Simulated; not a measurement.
# AsH₄NSi: trial inputs and their diagnosis

4 inputs were typed for AsH₄NSi. Each is run as it stands; the log then has to tell whether the result can be used.

The runs use an electronic-structure code, Gaussian basis; the settings change from run to run.

### 1 The geometry

The structure was relaxed beforehand with PBE0-D4 in a triple-zeta def2 set.

SMILES `N1[SiH2][AsH]1`, 7 atoms, charge 0, spin multiplicity 1.

Atoms are counted from 1 here; the program's logs count them from 0.

Bond lengths: N1–Si2 1.719 Å, N1–As3 1.953 Å, N1–H4 1.009 Å, Si2–As3 2.291 Å, Si2–H5 1.483 Å, Si2–H6 1.479 Å, As3–H7 1.529 Å. Angles: Si2–N1–As3 76.9°, Si2–N1–H4 125.3°, As3–N1–H4 114.2°, N1–Si2–As3 56.1°, N1–Si2–H5 120.1°, N1–Si2–H6 115.3°, As3–Si2–H5 117.7°, As3–Si2–H6 124.2°, H5–Si2–H6 112.3°, N1–As3–Si2 47.0°, N1–As3–H7 93.7°, Si2–As3–H7 95.8°.

### 2 Input 1

in.yaml

```yaml
crystal:
  periodic: [false, false, false]
  atoms:
    - {symbol: N, position_ang: [-0.754549, -0.721490, 0.018475]}
    - {symbol: Si, position_ang: [-0.048169, 0.844806, -0.021899]}
    - {symbol: As, position_ang: [1.096902, -1.083960, -0.485934]}
    - {symbol: H, position_ang: [-1.438275, -1.070612, -0.636961]}
    - {symbol: H, position_ang: [-0.339056, 1.762921, -1.149921]}
    - {symbol: H, position_ang: [0.002318, 1.549306, 1.277835]}
    - {symbol: H, position_ang: [1.542131, -1.348970, 0.952704]}
basis:
  gaussian: {orbitals: ANO-RCC-VTZP}
total_charge: -1
magnetization: {spin_polarized: true, initial_magnetization: 1}
hamiltonian: {xc: {name: wB97M-V}}
accuracy: high
scf: {lower_state_search: light}
output: {forces: true}
```

Command:

```console
$ dft run in.yaml --threads 2 --pin off --events-out ev --progress --plain --max-ram 4352MiB
```

The log of the run:

```text
Functional definition: wB97M-V
  name "wB97M-V"
  cite "Mardirossian & Head-Gordon, J. Chem. Phys. 144, 214110 (2016) doi:10.1063/1.4952647"
  cite "Becke, J. Chem. Phys. 107, 8554 (1997) doi:10.1063/1.475007"
  cite "Vydrov & Van Voorhis, J. Chem. Phys. 133, 244103 (2010) doi:10.1063/1.3521275"
  # Of w^i u^j: cxij and so on, Table III.
  parameter omega = 0.3/bohr
  parameter cx = 0.15
  parameter cx01 = 1.007
  parameter cx10 = 0.259
  parameter css00 = 0.443
  parameter css04 = -1.437
  parameter css10 = -4.535
  parameter css20 = -3.390
  parameter css43 = 4.278
  parameter cos00 = 1.000
  parameter cos10 = 1.358
  parameter cos20 = 2.924
  parameter cos21 = -8.812
  parameter cos60 = -1.390
  parameter cos61 = 9.142
  parameter b = 6.0
  parameter c = 0.01
  gx(w, u) = 1 - cx + cx01*u + cx10*w
  gss(w, u) = css00 + css04*u^4 + css10*w + css20*w^2 + css43*w^4*u^3
  gos(w, u) = cos00 + cos10*w + (cos20 + cos21*u)*w^2 + (cos60 + cos61*u)*w^6
  exchange = spin_sum(e_x_unif_sr(omega)*gx(b97_w, b97_u_x)) + cx*exact_x_sr(omega) + exact_x_lr(omega)
  correlation = spin_sum(e_c_pw_mod_same_spin*gss(b97_w, b97_u_same))
      + integral(e_c_pw_mod_opposite_spin*gos(b97_w_opposite, b97_u_opposite)) + vv10(b, c)
3010 factors; integrals over basis functions are off by at most 4.2e-9 eV
570 factors; integrals over basis functions are off by at most 1.9e-9 eV
mean field evaluation 1: about -70960.6917 eV, gradient 2.0e1 eV
mean field evaluation 2: about -70960.4630 eV, gradient 2.3e1 eV
mean field evaluation 4: about -70962.4714 eV, gradient 1.1e0 eV
mean field evaluation 8: about -70962.5966 eV, gradient 1.6e-1 eV
mean field evaluation 16: about -70962.6047 eV, gradient 6.1e-2 eV
mean field evaluation 32: about -70962.6094 eV, gradient 7.6e-3 eV
mean field evaluation 64: about -70962.6094 eV, gradient 2.1e-6 eV
Error: SIGTERM received: run cancelled behind 80 evaluations of the mean field
```

Wall time 8.4 min (2 threads of Arm Neoverse V1, shared host).

Diagnosis: The clock ran out, after 80 evaluations of the mean field. What it printed up to there is unfinished. The size of the job: 7 atoms, 163 basis functions. Remedy: restart with a longer limit. The input also asks for charge -1 and multiplicity 2, not those of the species named; set them back first.

### 3 Input 2

in.yaml

```yaml
crystal:
  periodic: [false, false, false]
  atoms:
    - {symbol: N, position_ang: [-0.754549, -0.721490, 0.018475]}
    - {symbol: Si, position_ang: [-0.048169, 0.844806, -0.021899]}
    - {symbol: As, position_ang: [1.096902, -1.083960, -0.485934]}
    - {symbol: H, position_ang: [-1.438275, -1.070612, -0.636961]}
    - {symbol: H, position_ang: [-0.339056, 1.762921, -1.149921]}
    - {symbol: H, position_ang: [0.002318, 1.549306, 1.277835]}
    - {symbol: H, position_ang: [1.542131, -1.348970, 0.952704]}
basis:
  gaussian: {orbitals: "6-31G*", fitting: {mean_field: def2-universal-jkfit}}
magnetization: {spin_polarized: true, initial_magnetization: 0}
hamiltonian: {xc: {name: PBE0}, dispersion: rvv10}
accuracy: high
```

Same command.

The log of the run:

```text
Error: inconsistent input (hamiltonian.dispersion, hamiltonian.xc): `dispersion: rvv10` has no transferable b for PBE exchange — Sabatini et al. (2013) fitted b=6.3 to rPW86, and the PBE refits of Peng & Perdew (2017) are task-dependent (b=6.6 S22 / b=10.0 layered). Use `xc: {exchange: rpw86, correlation: pbe}` for the original rVV10 or `xc: r2scan` for the r²SCAN+rVV10 pairing
```

Run time: 0.05 s. Hardware: 2 threads of Arm Neoverse V1, shared host.

**Diagnosis.** Refused before any calculation. The dispersion term doesn't go with the functional. Cure: leave the dispersion key out, or pick one that has parameters for this functional.

### 4 Input 3

in.yaml

```yaml
crystal:
  periodic: [false, false, false]
  atoms:
    - {symbol: N, position_ang: [-0.754549, -0.721490, 0.018475]}
    - {symbol: Si, position_ang: [-0.048169, 0.844806, -0.021899]}
    - {symbol: As, position_ang: [1.096902, -1.083960, -0.485934]}
    - {symbol: H, position_ang: [-1.438275, -1.070612, -0.636961]}
    - {symbol: H, position_ang: [-0.339056, 1.762921, -1.149921]}
    - {symbol: H, position_ang: [0.002318, 1.549306, 1.277835]}
    - {symbol: H, position_ang: [1.542131, -1.348970, 0.952704]}
basis:
  gaussian: {orbitals: "6-311G**"}
hamiltonian: {xc: {name: r2SCAN0}}
output: {forces: true}
```

The command is unchanged.

The log of the run:

```text
Error: <dir> can't be read: No such file or directory (os error 2)
```

Run time: 0.05 s. Hardware: 2 threads of Arm Neoverse V1, shared host.

**Diagnosis.** The program refused the input before any cycle. The line that matters: «<dir> can't be read: No such file or directory (os error 2)» No basis of that name is known. What to do: choose a basis that the program's library holds for every element.

### 5 Input 4

in.yaml

```yaml
crystal:
  periodic: [false, false, false]
  atoms:
    - {symbol: N, position_ang: [-0.754549, -0.721490, 0.018475]}
    - {symbol: Si, position_ang: [-0.048169, 0.844806, -0.021899]}
    - {symbol: As, position_ang: [-1.388275, -0.770612, -0.636961]}
    - {symbol: H, position_ang: [-1.438275, -1.070612, -0.636961]}
    - {symbol: H, position_ang: [-0.339056, 1.762921, -1.149921]}
    - {symbol: H, position_ang: [0.002318, 1.549306, 1.277835]}
    - {symbol: H, position_ang: [1.542131, -1.348970, 0.952704]}
basis:
  gaussian: {orbitals: ANO-RCC-VTZP}
hamiltonian: {xc: {name: B3LYP}, dispersion: d3bjatm}
```

Launched as before.

The log of the run:

```text
Functional definition: B3LYP
  name "B3LYP"
  cite "Stephens, Devlin, Chabalowski & Frisch, J. Phys. Chem. 98, 11623 (1994) doi:10.1021/j100096a001"
  cite "Becke, Phys. Rev. A 38, 3098 (1988) doi:10.1103/PhysRevA.38.3098"
  cite "Lee, Yang & Parr, Phys. Rev. B 37, 785 (1988) doi:10.1103/PhysRevB.37.785"
  cite "Vosko, Wilk & Nusair, Can. J. Phys. 58, 1200 (1980) doi:10.1139/p80-159"
  parameter a0 = 0.2
  parameter ax = 0.72
  parameter ac = 0.81
  exchange = (1 - a0 - ax)*slater_x + ax*b88_x + a0*exact_x
  correlation = (1 - ac)*vwn_rpa_c + ac*lyp_c
1305 factors; their error is unknown
mean field evaluation 1: about -70590.3089 eV, gradient 1.3e2 eV
mean field evaluation 2: about -70479.0300 eV, gradient 2.3e2 eV
mean field evaluation 4: about -70593.6346 eV, gradient 7.0e1 eV
mean field evaluation 8: about -70615.2541 eV, gradient 1.5e0 eV
mean field evaluation 16: about -70615.8174 eV, gradient 6.1e-3 eV
a density is far from that of the atoms, so the factors are made again for it
1099 factors; integrals over basis functions are off by at most 7.9e-4 eV
mean field -70615.81865127 eV, -2595.0834703132 hartree, gradient 2.6e-5 eV, S^2 0.000000; 0 other end points of the search recorded, 0 dependent functions left out
reference -70615.81893677 eV, -2595.0834808051 hartree; 29, 29 occupied and 134, 134 virtual orbitals, 1099 factors
Total energy: -70616.13093112 eV, -2595.0949463858 hartree
Relativity: scalar
```

Run time: 17 s. Hardware: 2 threads of Arm Neoverse V1, shared host; peak memory 0.38 GiB.

What is wrong: The run converged, but a converged run isn't a right one. One atom was put on top of another. The shortest distance is 0.30 Å (As3–H4), against 1.01 Å in the relaxed molecule. Its energy is no property of the relaxed molecule. Fix: restore the atom's position.

### 6 Summary

```csv
input,level,ended,cause,time
1,wB97M-V/ANO-RCC-VTZP,timeout,the time limit,8.4 min
2,PBE0/6-31G*,refused,the dispersion term doesn't go with the functional,0.05 s
3,r2SCAN0/6-311G**,refused,no basis of that name is known,0.05 s
4,B3LYP/ANO-RCC-VTZP,converged,one atom was put on top of another,17 s
```

**Reading.** 1 timeout, 2 refused, 1 converged. A refusal costs next to no computing time. The dangerous case is the input that converges on a wrong geometry, charge, spin, basis or grid: often only a look at the input shows it.
